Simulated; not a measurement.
**A point defect in BN: Cu interstitial**

Aim: make a Cu interstitial in a supercell of 48 atoms of BN, relax it, in the charges +1, 0, and find its formation energy, moment and surroundings.

Method: DFT PBE+D3(BJ), scalar-relativistic, plane waves, PAW.

3 further runs of the same task are left out: 3 set aside as unsound or not needed.

### Step 1. The structure to begin with

Symmetry: R3m, No. 160, trigonal system. The conventional cell has a = 2.506 Å, b = 2.506 Å, c = 9.885 Å, α = 90.00°, β = 90.00°, γ = 120.00°. Around B (site symmetry 3m) lie 3 N at 1.45 Å. N (site symmetry 3m) is surrounded by 3 B at 1.45 Å.

Structure file:

```cif
data_structure
_symmetry_space_group_name_H-M 'R3m:H'
_symmetry_Int_Tables_number 160
_cell_length_a 2.5061
_cell_length_b 2.5061
_cell_length_c 9.8847
_cell_angle_alpha 90.000
_cell_angle_beta 90.000
_cell_angle_gamma 120.000
_cell_volume 53.76
loop_
_atom_site_label
_atom_site_type_symbol
_atom_site_symmetry_multiplicity
_atom_site_Wyckoff_symbol
_atom_site_fract_x
_atom_site_fract_y
_atom_site_fract_z
_atom_site_occupancy
B1 B 3 a 0.00000 0.00000 0.00030 1
N1 N 3 a 0.66667 0.33333 0.00060 1
```

It goes back to an entry of the Materials Project, which need not be the stable form.

It is the result of an earlier relaxation at this level (volume 8.96 Å³/atom; gap on the mesh: 4.24 eV).

The host's static dielectric tensor, from an earlier linear-response run, has a mean of 5.43.

### Step 2. Host supercell without the defect

File input.yaml:

```yaml
crystal:
  lattice:
    - [-6.2652845342, -3.6172637124, 3.2948837584]
    - [-7.5183414411, 1.446905485, -3.2948837584]
    - [-2.5061138137, -7.2345274247, -3.2948837584]
  atoms:
    - { symbol: B, position: [0.9995967254, 0.0002520466, 0.0002520466] }
    - { symbol: B, position: [0.8329300588, 0.7919187133, 0.0419187133] }
    - { symbol: B, position: [0.8329300588, 0.0419187133, 0.7919187133] }
    - { symbol: B, position: [0.6662633921, 0.5835853799, 0.0835853799] }
    - { symbol: B, position: [0.1662633921, 0.2085853799, 0.9585853799] }
    - { symbol: B, position: [0.6662633921, 0.8335853799, 0.8335853799] }
    - { symbol: B, position: [0.1662633921, 0.4585853799, 0.7085853799] }
    - { symbol: B, position: [0.6662633921, 0.0835853799, 0.5835853799] }
    - { symbol: B, position: [0.1662633921, 0.7085853799, 0.4585853799] }
    - { symbol: B, position: [0.1662633921, 0.9585853799, 0.2085853799] }
    - { symbol: B, position: [0.4995967254, 0.3752520466, 0.1252520466] }
    - { symbol: B, position: [0.4995967254, 0.6252520466, 0.8752520466] }
    - { symbol: B, position: [0.9995967254, 0.2502520466, 0.7502520466] }
    - { symbol: B, position: [0.4995967254, 0.8752520466, 0.6252520466] }
    - { symbol: B, position: [0.9995967254, 0.5002520466, 0.5002520466] }
    - { symbol: B, position: [0.4995967254, 0.1252520466, 0.3752520466] }
    - { symbol: B, position: [0.9995967254, 0.7502520466, 0.2502520466] }
    - { symbol: B, position: [0.3329300588, 0.4169187133, 0.9169187133] }
    - { symbol: B, position: [0.3329300588, 0.6669187133, 0.6669187133] }
    - { symbol: B, position: [0.8329300588, 0.2919187133, 0.5419187133] }
    - { symbol: B, position: [0.3329300588, 0.9169187133, 0.4169187133] }
    - { symbol: B, position: [0.8329300588, 0.5419187133, 0.2919187133] }
    - { symbol: B, position: [0.6662633921, 0.3335853799, 0.3335853799] }
    - { symbol: B, position: [0.3329300588, 0.1669187133, 0.1669187133] }
    - { symbol: "N", position: [0.1103139412, 0.5560537867, 0.5560537867] }
    - { symbol: "N", position: [0.9436472746, 0.3477204534, 0.5977204534] }
    - { symbol: "N", position: [0.9436472746, 0.5977204534, 0.3477204534] }
    - { symbol: "N", position: [0.7769806079, 0.1393871201, 0.6393871201] }
    - { symbol: "N", position: [0.2769806079, 0.7643871201, 0.5143871201] }
    - { symbol: "N", position: [0.7769806079, 0.3893871201, 0.3893871201] }
    - { symbol: "N", position: [0.2769806079, 0.0143871201, 0.2643871201] }
    - { symbol: "N", position: [0.7769806079, 0.6393871201, 0.1393871201] }
    - { symbol: "N", position: [0.2769806079, 0.2643871201, 0.0143871201] }
    - { symbol: "N", position: [0.2769806079, 0.5143871201, 0.7643871201] }
    - { symbol: "N", position: [0.6103139412, 0.9310537867, 0.6810537867] }
    - { symbol: "N", position: [0.6103139412, 0.1810537867, 0.4310537867] }
    - { symbol: "N", position: [0.1103139412, 0.8060537867, 0.3060537867] }
    - { symbol: "N", position: [0.6103139412, 0.4310537867, 0.1810537867] }
    - { symbol: "N", position: [0.1103139412, 0.0560537867, 0.0560537867] }
    - { symbol: "N", position: [0.6103139412, 0.6810537867, 0.9310537867] }
    - { symbol: "N", position: [0.1103139412, 0.3060537867, 0.8060537867] }
    - { symbol: "N", position: [0.4436472746, 0.9727204534, 0.4727204534] }
    - { symbol: "N", position: [0.4436472746, 0.2227204534, 0.2227204534] }
    - { symbol: "N", position: [0.9436472746, 0.8477204534, 0.0977204534] }
    - { symbol: "N", position: [0.4436472746, 0.4727204534, 0.9727204534] }
    - { symbol: "N", position: [0.9436472746, 0.0977204534, 0.8477204534] }
    - { symbol: "N", position: [0.7769806079, 0.8893871201, 0.8893871201] }
    - { symbol: "N", position: [0.4436472746, 0.7227204534, 0.7227204534] }
basis:
  ecutwfc: 420
  xc_grid: 2
kpoints:
  mp_grid: { grid: [1, 1, 1], shift: [0.0, 0.0, 0.0] }
hamiltonian:
  xc: pbe
  dispersion: d3bj
scf:
  occupations: { method: gaussian, width: 0.01 }
output:
  forces: true
  stress: true
  eigenvalues: true
```

Started as:

```sh
> dft run input.yaml --threads 4 --pin off --max-ram 8192MiB --backend cpu --events-out ev --progress --plain --runs-dir out
```

The program printed, cut to the lines that bear on the results:

```text
Warning: RAYON_NUM_THREADS=4 ignored (pool sized by the plan → 4); use --threads N
[...]
Pseudopotentials: kind: paw
Pseudopotential: B, paw, valence charge 3, recommended cutoff 420 eV (normal), B.paw
Pseudopotential: N, paw, valence charge 5, recommended cutoff 420 eV (normal), N.paw
Functional definition: PBE
[...]
Crystal: 48 atoms, lattice volume = 430.114 Å³
Basis set: ecut = 420 eV, 8403 PW (Γ), exchange–correlation on 108×120×120 points (8 copies of the dense FFT grid, shifted against one another)
Bands: 144, of which v1, the nominal top of the filled ones, is band 96 counted from 1 (95 counted from 0)
Symmetry: 48 space group operations
Space group: R3m (ITA 160), of the structure as read, at distance tolerance 7.5e-5 Å
[...]
Free energy (F): -13025.109112 eV
[...]
E sigma→0 (E₀):  -13025.109112 eV
Fermi energy:    6.645109 eV
[...]
--- Forces (eV/Å), atoms counted from 1 ---
  atom   1  B      0.02748684     0.01586953     0.01800626
  atom   2  B      0.02748684     0.01586953     0.01800626
  atom   3  B      0.02748684     0.01586953     0.01800626
  atom   4  B      0.02748684     0.01586953     0.01800626
  atom   5  B      0.02748684     0.01586953     0.01800626
  atom   6  B      0.02748684     0.01586953     0.01800626
  atom   7  B      0.02748684     0.01586953     0.01800626
  atom   8  B      0.02748684     0.01586953     0.01800626
[...]
--- Stress (GPa, compression-positive) ---
       -0.311505      -0.123132      -0.175453
       -0.123132      -0.169324      -0.101298
       -0.175453      -0.101298      -1.836684
  P = ⅓ Tr σ = -0.7725 GPa (-7.725 kbar)
--- Band table (eV) ---
[...]
```

Run time: 2.3 s. Hardware: 4 threads of Arm Neoverse V1, shared host; peak memory 0.51 GiB.

The supercell's rows, in vectors of the relaxed cell: -3 2 2; -3 3 -1; -3 -1 3.

### Step 3. Setting up the defect

The extra atom is put at (0.708, 0.557, 0.589) of the supercell, the middle of a void of radius 1.87 Å. The other atoms start on their ideal sites. Its neighbours are 1 N at 1.88 Å, 1 N at 1.89 Å, 1 B at 1.92 Å, 1 B at 2.02 Å, 1 N at 2.08 Å, 1 N at 2.18 Å, 1 B at 2.21 Å, 1 B at 2.22 Å.

### Step 4. Charge state 0

input.yaml: that of step 2 with these lines changed.

```diff
@@ -54,2 +54,11 @@
     - { symbol: "N", position: [0.4436472746, 0.7227204534, 0.7227204534] }
+    - { symbol: Cu, position: [0.7083333333, 0.5572916667, 0.5885416667], spin: 2.0 }
+  host:
+    lattice:
+      - [1.2530569068, 0.7234527425, 3.2948837584]
+      - [-1.2530569068, 0.7234527425, 3.2948837584]
+      - [0.0, -1.446905485, 3.2948837584]
+    atoms:
+      - { symbol: B, position: [0.9996975441, 0.9996975441, 0.9996975441] }
+      - { symbol: "N", position: [0.3327354559, 0.3327354559, 0.3327354559] }
 basis:
@@ -66,3 +75,13 @@
   forces: true
-  stress: true
+  stress: false
   eigenvalues: true
+  populations: true
+  charged_corrections:
+    defect_position: [0.70833333, 0.55729167, 0.58854167]
+    epsilon: [[6.5997, 0.0, 0.0], [0.0, 6.5997, 0.0], [0.0, 0.0, 3.0904]]
+magnetization:
+  spin_polarized: true
+relax:
+  adjacent_minimum: "off"
+  f_tol: 0.025
+  max_steps: 45
```

Started as:

```sh
> dft run input.yaml --threads 4 --pin off --max-ram 8192MiB --backend cpu --events-out ev --progress --plain --runs-dir out
```

The program printed, cut to the lines that bear on the results:

```text
Warning: RAYON_NUM_THREADS=4 ignored (pool sized by the plan → 4); use --threads N
[...]
[... 3 set-up lines as earlier in the session ...]
Pseudopotential: Cu, paw, valence charge 19, recommended cutoff 420 eV (normal), Cu.paw
[... 1 set-up line as earlier in the session ...]
[...]
Crystal: 49 atoms, lattice volume = 430.114 Å³
[...]
Starting moments: Σ|m| = 2 μB on 1 of 49 sites; this step starts from the density that it was given
[...]
spin=Collinear: Resta preconditioning applied to the charge; magnetization (m = ρ↑ − ρ↓) channel mixes plain (no charge-response kernel on spin).
[...]
SCF iter   5: F=—  HF=-19645.899530 eV  |F-HF|=—  |Δ(HF+E_count)|=   1.78e-5  Δρ=2.09e-4 (↑2.09e-4 ↓2.08e-4)  dr2=6.54e-4  dr2_m=2.52e-6  M=1.000 μB ∫|m|=1.201 μB  β_m=0.60  ethr=1.59e-6  ⟨swp⟩=2.0  Hψ=352  notcnv=0  defer=87
```

### Step 5. More of the same log: Cu interstitial, charge +0, atoms relaxed at the host's cell

The log, continued, cut to the lines that bear on the results:

```text
SCF iter   6: F=—  HF=-19645.899637 eV  |F-HF|=—  |Δ(HF+E_count)|=   1.07e-4  Δρ=7.41e-5 (↑7.41e-5 ↓7.09e-5)  dr2=9.04e-5  dr2_m=3.21e-7  M=1.000 μB ∫|m|=1.201 μB  β_m=0.74  ethr=3.10e-7  ⟨swp⟩=2.0  Hψ=370  notcnv=0  defer=87
[...]
relax step   2: F+E_penalty+E_count = -19645.89965666 eV  Δ(F+E_penalty+E_count) = -6.342e-1 eV  max|allowed force component| = 2.575e0 eV/Å  Δτ_max = 0.0999 Å  (7 SCF iters, dr2 threshold 1.00e-4 eV, accepted)
[...]
--- Forces (eV/Å), atoms counted from 1 ---
  atom   1  B      0.00497811     0.00122160    -0.00148668
  atom   2  B      0.00488899    -0.00529617    -0.01260824
  atom   3  B     -0.00155140     0.01510384     0.00264742
  atom   4  B     -0.00324222    -0.00655808     0.00730022
  atom   5  B     -0.00065843     0.00332812    -0.00960019
  atom   6  B      0.00340606     0.00458631     0.00012276
  atom   7  B     -0.00288090    -0.00583084    -0.00866267
  atom   8  B     -0.01609087     0.00069885     0.01218967
[...]
```

### Step 6. The output, continued: Cu interstitial, charge +0, atoms relaxed at the host's cell

The log, continued:

```text
  atom  34  N      0.00088059    -0.00014180    -0.00517854
  atom  35  N     -0.00085057    -0.01979968    -0.00817960
  atom  36  N      0.00031717    -0.00907576    -0.00462900
  atom  37  N     -0.00186453    -0.00466966     0.00054234
  atom  38  N     -0.00999107     0.00845043    -0.00387564
  atom  39  N     -0.00204235    -0.00027161     0.00784629
  atom  40  N     -0.01868413    -0.00105917    -0.00511625
  atom  41  N     -0.00535129    -0.00074534     0.00248893
  atom  42  N      0.01904965    -0.00007551    -0.00519489
  atom  43  N      0.01165966     0.00861287     0.00385574
  atom  44  N      0.00186256     0.00315316     0.00739590
  atom  45  N      0.00803357     0.01165929    -0.00753261
  atom  46  N      0.00877062     0.00187437     0.00450872
  atom  47  N      0.00649930     0.00204622     0.00942862
  atom  48  N      0.01646362     0.01075253    -0.00793416
  atom  49  Cu    -0.00540333    -0.01763774     0.00375238
  max |Σ_I F_I| component: 1.15e-5 eV/Å
--- Band table (eV) ---
[... 2 lines left out ...]
--- Relaxed structure (12 steps of the walk, 11 accepted, 0 SCFs on fresh bases) ---
  F+E_penalty+E_count = -19646.57552405 eV   max|allowed force component| = 2.015e-2 eV/Å
  atoms:
    - { symbol: B, position: [1.0023582496601886, -7.12424161209424e-5, -0.0019012864512574779] }
    - { symbol: B, position: [0.8347804564439609, 0.7922537984804435, 0.041069574765978535] }
    - { symbol: B, position: [0.8422745449570784, 0.03696054623368123, 0.7857513876318095] }
    - { symbol: B, position: [0.6654659623579531, 0.5854628051725053, 0.08502172328208298] }
    - { symbol: B, position: [0.16359518660056122, 0.21155211546027103, 0.9602404145146421] }
    - { symbol: B, position: [0.6557583492875925, 0.8425120652160834, 0.8409953096496381] }
    - { symbol: B, position: [0.15673222536645115, 0.46557861609002177, 0.7145832873595261] }
    - { symbol: B, position: [0.6790018205071858, 0.07641362311423736, 0.5756363936683364] }
    - { symbol: B, position: [0.1649829887338154, 0.7114040214588653, 0.45942959694858765] }
    - { symbol: B, position: [0.1678425514615433, 0.9589571498048121, 0.20744514668983816] }
    - { symbol: B, position: [0.4926676347355609, 0.3806384993427172, 0.12995819372840908] }
    - { symbol: B, position: [0.4676947959374486, 0.6473800060588846, 0.8990091463886394] }
    - { symbol: B, position: [1.0129248615087039, 0.24332616079545422, 0.7432233914924893] }
    - { symbol: B, position: [0.4763854684622462, 0.8947814136730503, 0.6395949113008876] }
    - { symbol: B, position: [1.0282080607304152, 0.4867205464248077, 0.4835738601481837] }
    - { symbol: B, position: [0.503475475992495, 0.1241831679449066, 0.37280834606259133] }
    - { symbol: B, position: [1.011036613424923, 0.7450110652726548, 0.24283637484831555] }
    - { symbol: B, position: [0.31194058865936547, 0.4304544882422107, 0.9298941103837496] }
    - { symbol: B, position: [0.3164839915790007, 0.677591416996205, 0.677185639510942] }
    - { symbol: B, position: [0.8577410544470478, 0.2752394086870409, 0.5244459387678613] }
    - { symbol: B, position: [0.3280603424448925, 0.9212280447573467, 0.4199351576098992] }
    - { symbol: B, position: [0.8594074282064763, 0.5265716925445577, 0.2739539619111169] }
    - { symbol: B, position: [0.6925811586501114, 0.31760055607885296, 0.314831020020373] }
    - { symbol: B, position: [0.33377966075683074, 0.1676224361055448, 0.16643875242834028] }
    - { symbol: N, position: [0.11786838363255348, 0.5534314063864565, 0.551801926303263] }
    - { symbol: N, position: [0.9705950157146116, 0.33362364695431374, 0.5812951870434708] }
    - { symbol: N, position: [0.9685764724306843, 0.5836896744722159, 0.33191533610596363] }
    - { symbol: N, position: [0.8011573384419858, 0.12294296098832357, 0.6244045394186312] }
    - { symbol: N, position: [0.26595051442774403, 0.7727912622108564, 0.5207787713276903] }
    - { symbol: N, position: [0.8236353395857041, 0.36054060461016607, 0.3559426714338075] }
    - { symbol: N, position: [0.27817719505766747, 0.014920198752126246, 0.26362536090066496] }
    - { symbol: N, position: [0.7853754390403196, 0.6355197724811906, 0.13434148999344933] }
    - { symbol: N, position: [0.27167873659491204, 0.2692800602133564, 0.017812754576585613] }
    - { symbol: N, position: [0.24728292367879412, 0.532042054446205, 0.7825678516355021] }
    - { symbol: N, position: [0.6007164059982741, 0.939143998757385, 0.6876195798589617] }
    - { symbol: N, position: [0.6249775447198451, 0.1726037744575937, 0.4213870409108077] }
    - { symbol: N, position: [0.11453984391352878, 0.8047988776019516, 0.3031815022068196] }
    - { symbol: N, position: [0.6164010164022719, 0.428324202722061, 0.17628155696661627] }
    - { symbol: N, position: [0.11218896092309276, 0.05629758173566386, 0.054488974105900805] }
    - { symbol: N, position: [0.5906982262068587, 0.6957887318446037, 0.9455244003307892] }
    - { symbol: N, position: [0.10967604871900793, 0.30763967448839963, 0.8062914323303232] }
    - { symbol: N, position: [0.43765566456130506, 0.9778147564571773, 0.4765598525451893] }
    - { symbol: N, position: [0.4453850228655258, 0.22277419335010606, 0.22144127492186852] }
    - { symbol: N, position: [0.946659428488632, 0.8473356863720073, 0.0958678926324967] }
    - { symbol: N, position: [0.41790313866022816, 0.4898579084949938, 0.9895259572239767] }
    - { symbol: N, position: [0.9488525903476317, 0.09576748204251338, 0.8436624945212573] }
    - { symbol: N, position: [0.7753507994807057, 0.8919892244595864, 0.8908924849723934] }
    - { symbol: N, position: [0.40199334478657395, 0.7532809426710341, 0.7502507544740067] }
    - { symbol: Cu, position: [0.6477144677096939, 0.5270605881906791, 0.6264602272985835] }
--- Löwdin populations: 49 sites ---
  site symbol       q [e]    m [muB]
     0      B      2.6185     0.0020
     1      B      2.6162     0.0090
     2      B      2.6133     0.0011
     3      B      2.6137     0.0023
     4      B      2.6181     0.0079
     5      B      2.6166     0.0058
     6      B      2.6244     0.0346
     7      B      2.6154     0.0120
     8      B      2.6219     0.0228
     9      B      2.6187     0.0045
    10      B      2.6221     0.0153
    11      B      2.7098     0.0045
    12      B      2.6358     0.0308
    13      B      2.6555     0.0328
    14      B      2.6782     0.0368
    15      B      2.6142     0.0030
    16      B      2.6229     0.0093
    17      B      2.6314     0.0036
    18      B      2.7635     0.0889
    19      B      2.7957     0.0993
    20      B      2.6172     0.0018
    21      B      2.6632     0.0030
    22      B      2.6204     0.0187
    23      B      2.6211     0.0107
    24      N      5.3286    -0.0027
    25      N      5.3336     0.0172
    26      N      5.3351    -0.0000
    27      N      5.3272     0.0168
    28      N      5.3232     0.0061
    29      N      5.3316     0.0773
    30      N      5.3257     0.0009
    31      N      5.3264     0.0001
    32      N      5.3223    -0.0014
    33      N      5.3243     0.0204
    34      N      5.3265    -0.0037
    35      N      5.3328     0.0118
    36      N      5.3256     0.0005
    37      N      5.3257    -0.0001
    38      N      5.3240     0.0008
    39      N      5.3251    -0.0011
    40      N      5.3230    -0.0039
    41      N      5.3309     0.0121
    42      N      5.3259     0.0015
    43      N      5.3259    -0.0012
    44      N      5.3253    -0.0002
    45      N      5.3307     0.0108
    46      N      5.3252    -0.0006
    47      N      5.3338     0.0493
    48     Cu     18.3165     0.2804
  spilling = 0.006622 (of n_electrons = 211.000000)
```

Wall time 69 s (4 threads of Arm Neoverse V1, shared host); peak memory 0.78 GiB.

Relaxation path:

| step | energy from step 1 (eV/cell) | largest force component (eV/Å) |
| --- | --- | --- |
| 1 | 0.0000 | 3.4656 |
| 2 | -0.6342 | 2.5747 |
| 3 | -1.0731 | 0.8376 |
| 4x | -0.7732 | 1.2355 |
| 5 | -1.1557 | 0.2570 |
| 6 | -1.1919 | 0.3019 |
| 7 | -1.2235 | 0.3190 |
| 8 | -1.2828 | 0.1835 |
| 9 | -1.2998 | 0.1897 |
| 10 | -1.3084 | 0.0612 |
| 11 | -1.3090 | 0.0527 |
| 12 | -1.3100 | 0.0202 |

Step 1 is the start. 1 step was tried and not accepted (marked x).

Largest move: Cu49, 0.57 Å.

The cell's moment is 1.00 μB; within the atoms' spheres the largest parts sit on Cu49 (0.06).

[end of part 1 of 4]
